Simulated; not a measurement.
The system is NiRh.

```
CELL_PARAMETERS angstrom
1.31413 0.75871 4.11171
-1.31413 0.75871 4.11171
0.00000 -1.51742 4.11171
ATOMIC_POSITIONS crystal
Rh 0.50000 0.50000 0.50000
Ni 0.00000 0.00000 0.00000
```

The cell comes from a database or a generator and needn't be the stable form of this composition.

- Program: an electronic-structure code
- Task: relaxation of cell and atoms
- Functional: r2SCAN
- Dispersion: D3(BJ)-ATM
- Potentials or basis: built-in PAW
- Cutoff: 500 eV (not typed: the program's choice for these potentials)
- k mesh: 12 × 12 × 12
- Occupations: fermi-dirac, width 0.05 eV
- Spin: collinear spin, ferromagnetic start
- Starting moments: [0.6, 1.0] μB

At the start: volume 12.30 Å³/atom.

**Question.** Where does the relaxation end?

**Answer.** It ends after 5 steps and the volume is 12.43 Å³/atom (+1.1 %); space group R-3m (No. 166, to 0.05 Å); moment 1.68 μB per cell.

Step by step:
```
step  energy change (eV)  largest force (eV/Å)  volume (Å³)
   1              0.0000                0.0000        24.60
   2             -0.0074                0.0000        24.83
   3             -0.0078                0.0000        24.85
   4             -0.0078                0.0000        24.86
   5             -0.0080                0.0000        24.86
```

Final structure:
```
Rh Ni
1.0
     1.31062    0.75668    4.17802
    -1.31062    0.75668    4.17802
     0.00000   -1.51337    4.17802
Rh Ni
1 1
Cartesian
  0.0000 0.0000 6.2670
  0.0000 0.0000 0.0000
```

Caveat: the magnetic or orbital state may not be the lowest; the plane-wave basis is chosen anew once the cell has moved, so the energies of steps on either side of that aren't comparable; pairwise dispersion overbinds metals, which lowers pressure and volume; the PAW data sets come from PBE, with cores solved anew for the run's functional, which leaves a small shift of forces and pressure.

The run behind this (2 atoms in its input) took 64 s on 2 threads of Intel Xeon 6975P-C (Granite Rapids), with a peak memory of 0.62 GiB. Command: `dft run input.yaml --threads 2 --pin off --max-ram 5632MiB --backend cpu --events-out ev --progress --plain --runs-dir out`. The host was shared, and the program was a development build.
